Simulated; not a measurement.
**TiO: convergence and cost**

The task, for TiO: test the occupation rule and width.

Computed with an electronic-structure code (DFT PBE, scalar-relativistic, plane waves, PAW, unless a step's input says otherwise).

4 further runs of the same task are left out: 3 for a known fault of the program, 1 set aside as unsound or not needed. Runs told in other sessions of the task aren't counted.

### 1 The system as given

The structure is monoclinic, space group C2/m (No. 12). The conventional cell has a = 9.340 Å, b = 4.142 Å, c = 5.855 Å, α = 90.00°, β = 107.53°, γ = 90.00°. Around Ti (site symmetry 2/m) lie 4 O at 2.03 to 2.23 Å. Around Ti (site symmetry m) lie 5 O at 1.95 to 2.17 Å. Around Ti (site symmetry m) lie 5 O at 2.07 to 2.11 Å. O (site symmetry m) is surrounded by 5 Ti at 1.95 to 2.23 Å. O (site symmetry m) has 5 Ti at 2.03 to 2.17 Å in its first shell of neighbours. Around O (site symmetry 2/m) lie 4 Ti at 2.04 to 2.07 Å.

As a file:

```
CELL_PARAMETERS angstrom
4.67000 -2.07100 0.00000
4.67000 2.07100 0.00000
-1.76356 0.00000 5.58309
ATOMIC_POSITIONS crystal
Ti 0.00000 0.00000 0.50000
Ti 0.33600 0.33600 0.16400
Ti 0.66400 0.66400 0.83600
Ti 0.34000 0.34000 0.66660
Ti 0.66000 0.66000 0.33340
O 0.18100 0.18100 0.32400
O 0.81900 0.81900 0.67600
O 0.16500 0.16500 0.81900
O 0.83500 0.83500 0.18100
O 0.50000 0.50000 0.00000
```

Source of the structure: the Crystallography Open Database. It is taken as it stands there.

### 2 The base run, which the others are set against

Input file input.yaml:

```yaml
crystal:
  lattice:
    - [4.669998468, -2.071, 0.0]
    - [4.669998468, 2.071, 0.0]
    - [-1.763559176, 0.0, 5.583089112]
  atoms:
    - { symbol: Ti, position: [0.0, 0.0, 0.5] }
    - { symbol: Ti, position: [0.336, 0.336, 0.164] }
    - { symbol: Ti, position: [0.664, 0.664, 0.836] }
    - { symbol: Ti, position: [0.34, 0.34, 0.6666] }
    - { symbol: Ti, position: [0.66, 0.66, 0.3334] }
    - { symbol: O, position: [0.181, 0.181, 0.324] }
    - { symbol: O, position: [0.819, 0.819, 0.676] }
    - { symbol: O, position: [0.165, 0.165, 0.819] }
    - { symbol: O, position: [0.835, 0.835, 0.181] }
    - { symbol: O, position: [0.5, 0.5, 0.0] }
basis:
  ecutwfc: 420
kpoints:
  mp_grid: { grid: [10, 10, 6] }
hamiltonian:
  xc: pbe
scf:
  occupations: { method: gaussian, width: 0.1 }
output:
  forces: true
  stress: true
  eigenvalues: true
  populations: true
```

It was run beforehand and gave: -1534.7822 eV/atom at zero smearing, pressure 2.29 GPa, largest force 2.024 eV/Å, no gap on the mesh, in 7 SCF cycles and 84 s.

### 3 Occupation rule and width set to Gaussian 0.05 eV

input.yaml, as its differences from that of step 2:

```diff
@@ -23,3 +23,3 @@
 scf:
-  occupations: { method: gaussian, width: 0.1 }
+  occupations: { method: gaussian, width: 0.05 }
 output:
@@ -28,2 +28 @@
   eigenvalues: true
-  populations: true
```

Command:

```console
dft run input.yaml --threads 2 --pin off --max-ram 5120MiB --backend cpu --events-out ev --progress --plain --runs-dir out
```

Log (excerpt; [...] marks lines left out):

```text
Warning: RAYON_NUM_THREADS=2 ignored (pool sized by the plan → 2); use --threads N
[...]
Pseudopotentials: kind: paw
Pseudopotential: Ti, paw, valence charge 12, recommended cutoff 420 eV (normal), Ti.paw
Pseudopotential: O, paw, valence charge 6, recommended cutoff 420 eV (normal), O.paw
Functional definition: PBE
[...]
Crystal: 10 atoms, lattice volume = 107.994 Å³
Basis set: ecut = 420 eV, 2097 PW (Γ), exchange–correlation on 72×72×80 points (8 copies of the dense FFT grid, shifted against one another)
Bands: 55, of which v1, the nominal top of the filled ones, is band 45 counted from 1 (44 counted from 0)
Symmetry: 4 space group operations
Space group: C2/m (ITA 12), of the structure as read, at distance tolerance 4.8e-5 Å
k-points: 172 of 600
[...]
SCF iter   1: F=—  HF=-15347.851527 eV  |F-HF|=—  |Δ(HF+E_count)|=         —  Δρ=1.26e-2  dr2=3.11e-1  ethr=1.77e-3  ⟨swp⟩=5.1  Hψ=36006  notcnv=0  defer=11
[...]
SCF iter   7: F=-15347.825263 eV  HF=-15347.825263 eV  |F-HF|=3.67e-9  |Δ(HF+E_count)|=   5.13e-8  Δρ=4.51e-6  dr2=1.07e-8  ethr=1.11e-10  ⟨swp⟩=12.7  Hψ=39913  notcnv=0
[...]
SCF converged after 7 iterations
Free energy (F): -15347.825263 eV
[...]
E sigma→0 (E₀):  -15347.822473 eV
Entropy (-TS):   -0.005579 eV (-0.558 meV/atom)
Fermi energy:    14.622659 eV
[...]
--- Forces (eV/Å), atoms counted from 1 ---
  atom   1  Ti     0.00000000     0.00000000    -0.00000000
  atom   2  Ti     1.09968630    -0.00000000    -0.30197183
  atom   3  Ti    -1.09968630     0.00000000     0.30197183
  atom   4  Ti     0.90870825     0.00000000     0.39527664
  atom   5  Ti    -0.90870825    -0.00000000    -0.39527664
  atom   6  O     -1.77924475     0.00000000     0.93182634
  atom   7  O      1.77924475    -0.00000000    -0.93182634
  atom   8  O      0.12522598     0.00000000     0.73833236
[...]
--- Stress (GPa, compression-positive) ---
        1.983070      -0.000000      -1.586312
       -0.000000       4.463005       0.000000
       -1.586310       0.000000       0.362142
  P = ⅓ Tr σ = 2.2694 GPa (22.694 kbar)
--- Band table (eV; the first three rows and the last of 172) ---
[...]
```

It took 73 s on 2 threads of Intel Xeon at 2.50GHz (Skylake/Cascade Lake), shared host; peak memory 0.94 GiB.

Result: -1534.7822 eV/atom at zero smearing, pressure 2.27 GPa, largest force 2.008 eV/Å and no gap on the mesh.

### 4 Occupation rule and width: Gaussian 0.2 eV

input.yaml, as its differences from that of step 3:

```diff
@@ -23,3 +23,3 @@
 scf:
-  occupations: { method: gaussian, width: 0.05 }
+  occupations: { method: gaussian, width: 0.2 }
 output:
```

Command:

```console
dft run input.yaml --threads 2 --pin off --max-ram 5120MiB --backend cpu --events-out ev --progress --plain --runs-dir out
```

Log (excerpt; [...] marks lines left out):

```text
[...]
SCF converged after 7 iterations
Free energy (F): -15347.871665 eV
[...]
E sigma→0 (E₀):  -15347.821310 eV
Entropy (-TS):   -0.100710 eV (-10.071 meV/atom)
Fermi energy:    14.635334 eV
[...]
--- Forces (eV/Å), atoms counted from 1 ---
  atom   1  Ti     0.00000000     0.00000000     0.00000000
  atom   2  Ti     1.09373068    -0.00000000    -0.32082892
  atom   3  Ti    -1.09373068     0.00000000     0.32082892
  atom   4  Ti     0.85809299     0.00000000     0.39828575
  atom   5  Ti    -0.85809299    -0.00000000    -0.39828575
  atom   6  O     -1.81923765     0.00000000     0.93266199
  atom   7  O      1.81923765    -0.00000000    -0.93266199
  atom   8  O      0.11754300     0.00000000     0.72706947
[...]
--- Stress (GPa, compression-positive) ---
        2.181293      -0.000000      -1.562859
       -0.000000       4.582595       0.000000
       -1.562858       0.000000       0.296441
  P = ⅓ Tr σ = 2.3534 GPa (23.534 kbar)
--- Band table (eV; the first three rows and the last of 172) ---
[...]
```

Run time: 59 s. Hardware: 2 threads of Intel Xeon at 2.50GHz (Skylake/Cascade Lake), shared host; peak memory 0.93 GiB.

Read-out: -1534.7821 eV/atom at zero smearing, pressure 2.35 GPa, largest force 2.044 eV/Å and no gap on the mesh.

### 5 Occupation rule and width: Fermi–Dirac 0.05 eV

input.yaml, as its differences from that of step 4:

```diff
@@ -23,3 +23,3 @@
 scf:
-  occupations: { method: gaussian, width: 0.2 }
+  occupations: { method: fermi_dirac, width: 0.05 }
 output:
```

Command:

```console
dft run input.yaml --threads 2 --pin off --max-ram 5120MiB --backend cpu --events-out ev --progress --plain --runs-dir out
```

Log (excerpt; [...] marks lines left out):

```text
[...]
SCF converged after 7 iterations
Free energy (F): -15347.842253 eV
[...]
E sigma→0 (E₀):  -15347.821782 eV
Entropy (-TS):   -0.040944 eV (-4.094 meV/atom)
Fermi energy:    14.628267 eV
[...]
--- Forces (eV/Å), atoms counted from 1 ---
  atom   1  Ti     0.00000000     0.00000000     0.00000000
  atom   2  Ti     1.09724852    -0.00000000    -0.30774617
  atom   3  Ti    -1.09724852     0.00000000     0.30774617
  atom   4  Ti     0.88611988     0.00000000     0.39755919
  atom   5  Ti    -0.88611988    -0.00000000    -0.39755919
  atom   6  O     -1.80151380     0.00000000     0.93338277
  atom   7  O      1.80151380    -0.00000000    -0.93338277
  atom   8  O      0.12295493     0.00000000     0.73378396
[...]
--- Stress (GPa, compression-positive) ---
        2.063280      -0.000000      -1.560464
       -0.000000       4.528934       0.000000
       -1.560463       0.000000       0.311018
  P = ⅓ Tr σ = 2.3011 GPa (23.011 kbar)
--- Band table (eV; the first three rows and the last of 172) ---
[...]
```

Run time: 63 s. Hardware: 2 threads of Intel Xeon at 2.50GHz (Skylake/Cascade Lake), shared host; peak memory 0.93 GiB.

This run gives -1534.7822 eV/atom at zero smearing, pressure 2.30 GPa, largest force 2.029 eV/Å and no gap on the mesh.

### 6 Occupation rule and width: Fermi–Dirac 0.1 eV

input.yaml, as its differences from that of step 5:

```diff
@@ -23,3 +23,3 @@
 scf:
-  occupations: { method: fermi_dirac, width: 0.05 }
+  occupations: { method: fermi_dirac, width: 0.1 }
 output:
```

Command:

```console
dft run input.yaml --threads 2 --pin off --max-ram 5120MiB --backend cpu --events-out ev --progress --plain --runs-dir out
```

Log (excerpt; [...] marks lines left out):

```text
[...]
SCF converged after 7 iterations
Free energy (F): -15347.904143 eV
[...]
E sigma→0 (E₀):  -15347.821566 eV
Entropy (-TS):   -0.165155 eV (-16.515 meV/atom)
Fermi energy:    14.637967 eV
[...]
--- Forces (eV/Å), atoms counted from 1 ---
  atom   1  Ti    -0.00000000     0.00000000     0.00000000
  atom   2  Ti     1.09144585    -0.00000000    -0.33134412
  atom   3  Ti    -1.09144585     0.00000000     0.33134412
  atom   4  Ti     0.83856380     0.00000000     0.39614949
  atom   5  Ti    -0.83856380    -0.00000000    -0.39614949
  atom   6  O     -1.82657850     0.00000000     0.92990285
  atom   7  O      1.82657850    -0.00000000    -0.92990285
  atom   8  O      0.11481178     0.00000000     0.72403724
[...]
--- Stress (GPa, compression-positive) ---
        2.278393      -0.000000      -1.573063
       -0.000000       4.578976      -0.000000
       -1.573062       0.000000       0.373501
  P = ⅓ Tr σ = 2.4103 GPa (24.103 kbar)
--- Band table (eV; the first three rows and the last of 172) ---
[...]
```

Wall time 60 s (2 threads of Intel Xeon at 2.50GHz (Skylake/Cascade Lake), shared host); peak memory 0.93 GiB.

Result: -1534.7822 eV/atom at zero smearing, pressure 2.41 GPa, largest force 2.050 eV/Å and no gap on the mesh.

### 7 Occupation rule and width set to Methfessel–Paxton 0.05 eV

input.yaml, as its differences from that of step 6:

```diff
@@ -23,3 +23,3 @@
 scf:
-  occupations: { method: fermi_dirac, width: 0.1 }
+  occupations: { method: methfessel_paxton, width: 0.05 }
 output:
```

Command:

```console
dft run input.yaml --threads 2 --pin off --max-ram 5120MiB --backend cpu --events-out ev --progress --plain --runs-dir out
```

Log (excerpt; [...] marks lines left out):

```text
Warning: RAYON_NUM_THREADS=2 ignored (pool sized by the plan → 2); use --threads N
[...]
[... 4 set-up lines as earlier in the session ...]
[...]
Crystal: 10 atoms, lattice volume = 107.994 Å³
Basis set: ecut = 420 eV, 2097 PW (Γ), exchange–correlation on 72×72×80 points (8 copies of the dense FFT grid, shifted against one another)
Bands: 55, of which v1, the nominal top of the filled ones, is band 45 counted from 1 (44 counted from 0)
[... 2 set-up lines as earlier in the session ...]
k-points: 172 of 600
[...]
SCF iter   1: F=—  HF=-15347.849111 eV  |F-HF|=—  |Δ(HF+E_count)|=         —  Δρ=1.26e-2  dr2=3.12e-1  ethr=1.77e-3  ⟨swp⟩=5.1  Hψ=36006  notcnv=0  defer=11
[...]
Fermi energy:    14.623167 eV
Step filling:    the computed levels leave a gap of 0.0000 eV = 0.0 smearing widths at the electron count; against every level under it full and every level over it empty, smearing changes F+E_penalty+E_count by +0.189 meV and its σ→0 estimate by +0.061 meV
[...]
--- Forces (eV/Å), atoms counted from 1 ---
  atom   1  Ti     0.00000000     0.00000000     0.00000000
  atom   2  Ti     1.10141717    -0.00000000    -0.30265573
  atom   3  Ti    -1.10141717     0.00000000     0.30265573
  atom   4  Ti     0.91713477     0.00000000     0.39525246
  atom   5  Ti    -0.91713477    -0.00000000    -0.39525246
  atom   6  O     -1.76971140     0.00000000     0.93077307
  atom   7  O      1.76971140    -0.00000000    -0.93077307
  atom   8  O      0.12320079     0.00000000     0.73843748
[...]
--- Stress (GPa, compression-positive) ---
        1.967112      -0.000000      -1.602820
       -0.000000       4.440031       0.000000
       -1.602818       0.000000       0.386258
  P = ⅓ Tr σ = 2.2645 GPa (22.645 kbar)
--- Band table (eV; the first three rows and the last of 172) ---
[...]
```

Run time: 71 s. Hardware: 2 threads of Intel Xeon at 2.50GHz (Skylake/Cascade Lake), shared host; peak memory 0.94 GiB.

Read-out: -1534.7823 eV/atom at zero smearing, pressure 2.26 GPa, largest force 2.000 eV/Å and no gap on the mesh.

### 8 Occupation rule and width set to Methfessel–Paxton 0.1 eV

input.yaml, as its differences from that of step 7:

```diff
@@ -23,3 +23,3 @@
 scf:
-  occupations: { method: methfessel_paxton, width: 0.05 }
+  occupations: { method: methfessel_paxton, width: 0.1 }
 output:
```

Command:

```console
dft run input.yaml --threads 2 --pin off --max-ram 5120MiB --backend cpu --events-out ev --progress --plain --runs-dir out
```

Log (excerpt; [...] marks lines left out):

```text
[...]
SCF converged after 7 iterations
Stability not checked: this state was not tested for a lower state beside it, because cold or Methfessel-Paxton smearing, or corrected tetrahedra, fill the levels in a way that the test cannot read (fill_not_monotonic; see scf.lower_state_search)
Free energy (F): -15347.821855 eV
[...]
E sigma→0 (E₀):  -15347.822155 eV
Entropy (-TS):   0.001199 eV (0.120 meV/atom)
Fermi energy:    14.620320 eV
Step filling:    the computed levels leave a gap of 0.0006 eV = 0.0 smearing widths at the electron count; against every level under it full and every level over it empty, smearing changes F+E_penalty+E_count by +0.819 meV and its σ→0 estimate by +0.519 meV
[...]
--- Forces (eV/Å), atoms counted from 1 ---
  atom   1  Ti    -0.00000000     0.00000000     0.00000000
  atom   2  Ti     1.09813722    -0.00000000    -0.30012184
  atom   3  Ti    -1.09813722     0.00000000     0.30012184
  atom   4  Ti     0.90804175     0.00000000     0.39499556
  atom   5  Ti    -0.90804175    -0.00000000    -0.39499556
  atom   6  O     -1.78099631     0.00000000     0.93259669
  atom   7  O      1.78099631    -0.00000000    -0.93259669
  atom   8  O      0.12779901     0.00000000     0.73929809
[...]
--- Stress (GPa, compression-positive) ---
        1.969948      -0.000000      -1.576909
       -0.000000       4.463852       0.000000
       -1.576908       0.000000       0.355257
  P = ⅓ Tr σ = 2.2630 GPa (22.630 kbar)
--- Band table (eV; the first three rows and the last of 172) ---
[...]
```

Wall time 74 s (2 threads of Intel Xeon at 2.50GHz (Skylake/Cascade Lake), shared host); peak memory 0.92 GiB.

Read-out: -1534.7822 eV/atom at zero smearing, pressure 2.26 GPa, largest force 2.010 eV/Å and no gap on the mesh.

### 9 Occupation rule and width set to Methfessel–Paxton 0.2 eV

input.yaml, as its differences from that of step 8:

```diff
@@ -23,3 +23,3 @@
 scf:
-  occupations: { method: methfessel_paxton, width: 0.1 }
+  occupations: { method: methfessel_paxton, width: 0.2 }
 output:
```

Command:

```console
dft run input.yaml --threads 2 --pin off --max-ram 5120MiB --backend cpu --events-out ev --progress --plain --runs-dir out
```

Log (excerpt; [...] marks lines left out):

```text
[...]
SCF converged after 7 iterations
Stability not checked: this state was not tested for a lower state beside it, because cold or Methfessel-Paxton smearing, or corrected tetrahedra, fill the levels in a way that the test cannot read (fill_not_monotonic; see scf.lower_state_search)
Free energy (F): -15347.821060 eV
[...]
E sigma→0 (E₀):  -15347.821193 eV
Entropy (-TS):   0.000533 eV (0.053 meV/atom)
Fermi energy:    14.627618 eV
Step filling:    the computed levels leave a gap of 0.0010 eV = 0.0 smearing widths at the electron count; against every level under it full and every level over it empty, smearing changes F+E_penalty+E_count by +1.662 meV and its σ→0 estimate by +1.528 meV
[...]
--- Forces (eV/Å), atoms counted from 1 ---
  atom   1  Ti    -0.00000000     0.00000000     0.00000000
  atom   2  Ti     1.09891080    -0.00000000    -0.30103756
  atom   3  Ti    -1.09891080     0.00000000     0.30103756
  atom   4  Ti     0.89907293     0.00000000     0.40024329
  atom   5  Ti    -0.89907293    -0.00000000    -0.40024329
  atom   6  O     -1.79968226     0.00000000     0.93661348
  atom   7  O      1.79968226    -0.00000000    -0.93661348
  atom   8  O      0.12415720     0.00000000     0.73442296
[...]
--- Stress (GPa, compression-positive) ---
        2.002715      -0.000000      -1.542813
       -0.000000       4.550363       0.000000
       -1.542812       0.000000       0.244482
  P = ⅓ Tr σ = 2.2659 GPa (22.659 kbar)
--- Band table (eV; the first three rows and the last of 172) ---
[...]
```

Run time: 62 s. Hardware: 2 threads of Intel Xeon at 2.50GHz (Skylake/Cascade Lake), shared host; peak memory 0.93 GiB.

Result: -1534.7821 eV/atom at zero smearing, pressure 2.27 GPa, largest force 2.029 eV/Å and no gap on the mesh.

### 10 Occupation rule and width set to cold 0.02 eV

input.yaml, as its differences from that of step 9:

```diff
@@ -23,3 +23,3 @@
 scf:
-  occupations: { method: methfessel_paxton, width: 0.2 }
+  occupations: { method: cold, width: 0.02 }
 output:
```

Command:

```console
dft run input.yaml --threads 2 --pin off --max-ram 5120MiB --backend cpu --events-out ev --progress --plain --runs-dir out
```

Log (excerpt; [...] marks lines left out):

```text
Warning: RAYON_NUM_THREADS=2 ignored (pool sized by the plan → 2); use --threads N
[...]
[... 4 set-up lines as earlier in the session ...]
[...]
Crystal: 10 atoms, lattice volume = 107.994 Å³
Basis set: ecut = 420 eV, 2097 PW (Γ), exchange–correlation on 72×72×80 points (8 copies of the dense FFT grid, shifted against one another)
Bands: 55, of which v1, the nominal top of the filled ones, is band 45 counted from 1 (44 counted from 0)
[... 2 set-up lines as earlier in the session ...]
k-points: 172 of 600
[...]
SCF iter   1: F=—  HF=-15347.849184 eV  |F-HF|=—  |Δ(HF+E_count)|=         —  Δρ=1.26e-2  dr2=3.09e-1  ethr=1.77e-3  ⟨swp⟩=5.8  Hψ=36108  notcnv=0  defer=6
[...]
Fermi energy:    14.626128 eV
Step filling:    the computed levels leave a gap of 0.0003 eV = 0.0 smearing widths at the electron count; against every level under it full and every level over it empty, smearing changes F+E_penalty+E_count by -0.053 meV and its σ→0 estimate by -0.049 meV
[...]
--- Forces (eV/Å), atoms counted from 1 ---
  atom   1  Ti     0.00000000     0.00000000     0.00000000
  atom   2  Ti     1.10199107    -0.00000000    -0.30510136
  atom   3  Ti    -1.10199107     0.00000000     0.30510136
  atom   4  Ti     0.92008995     0.00000000     0.39656659
  atom   5  Ti    -0.92008995    -0.00000000    -0.39656659
  atom   6  O     -1.76624580     0.00000000     0.93020436
  atom   7  O      1.76624580    -0.00000000    -0.93020436
  atom   8  O      0.11975749     0.00000000     0.73718416
[...]
--- Stress (GPa, compression-positive) ---
        1.967996      -0.000000      -1.610158
       -0.000000       4.431501       0.000000
       -1.610157       0.000000       0.397918
  P = ⅓ Tr σ = 2.2658 GPa (22.658 kbar)
--- Band table (eV; the first three rows and the last of 172) ---
[...]
```

Wall time 74 s (2 threads of Intel Xeon at 2.50GHz (Skylake/Cascade Lake), shared host); peak memory 0.92 GiB.

This run gives -1534.7823 eV/atom at zero smearing, pressure 2.27 GPa, largest force 1.996 eV/Å and no gap on the mesh.

### 11 Occupation rule and width: cold 0.1 eV

input.yaml, as its differences from that of step 10:

```diff
@@ -23,3 +23,3 @@
 scf:
-  occupations: { method: cold, width: 0.02 }
+  occupations: { method: cold, width: 0.1 }
 output:
```

Command:

```console
dft run input.yaml --threads 2 --pin off --max-ram 5120MiB --backend cpu --events-out ev --progress --plain --runs-dir out
```

Log (excerpt; [...] marks lines left out):

```text
Warning: RAYON_NUM_THREADS=2 ignored (pool sized by the plan → 2); use --threads N
[...]
[... 4 set-up lines as earlier in the session ...]
[...]
Crystal: 10 atoms, lattice volume = 107.994 Å³
Basis set: ecut = 420 eV, 2097 PW (Γ), exchange–correlation on 72×72×80 points (8 copies of the dense FFT grid, shifted against one another)
Bands: 55, of which v1, the nominal top of the filled ones, is band 45 counted from 1 (44 counted from 0)
[... 2 set-up lines as earlier in the session ...]
k-points: 172 of 600
[...]
SCF iter   1: F=—  HF=-15347.846933 eV  |F-HF|=—  |Δ(HF+E_count)|=         —  Δρ=1.27e-2  dr2=3.15e-1  ethr=1.77e-3  ⟨swp⟩=4.5  Hψ=35429  notcnv=0
[...]
Fermi energy:    14.619635 eV
Step filling:    the computed levels leave a gap of 0.0006 eV = 0.0 smearing widths at the electron count; against every level under it full and every level over it empty, smearing changes F+E_penalty+E_count by +2.239 meV and its σ→0 estimate by +1.063 meV
[...]
--- Forces (eV/Å), atoms counted from 1 ---
  atom   1  Ti    -0.00000000     0.00000000     0.00000000
  atom   2  Ti     1.09425405    -0.00000000    -0.30556668
  atom   3  Ti    -1.09425405     0.00000000     0.30556668
  atom   4  Ti     0.90343310     0.00000000     0.39604726
  atom   5  Ti    -0.90343310    -0.00000000    -0.39604726
  atom   6  O     -1.78548374     0.00000000     0.93439673
  atom   7  O      1.78548374    -0.00000000    -0.93439673
  atom   8  O      0.12753653     0.00000000     0.73504526
[...]
--- Stress (GPa, compression-positive) ---
        1.978283      -0.000000      -1.564691
       -0.000000       4.468623       0.000000
       -1.564690       0.000000       0.334556
  P = ⅓ Tr σ = 2.2605 GPa (22.605 kbar)
--- Band table (eV; the first three rows and the last of 172) ---
[...]
```

Wall time 62 s (2 threads of Intel Xeon at 2.50GHz (Skylake/Cascade Lake), shared host); peak memory 0.93 GiB.

This run gives -1534.7822 eV/atom at zero smearing, pressure 2.26 GPa, largest force 2.015 eV/Å and no gap on the mesh.

(Part 1 of 2 ends here.)
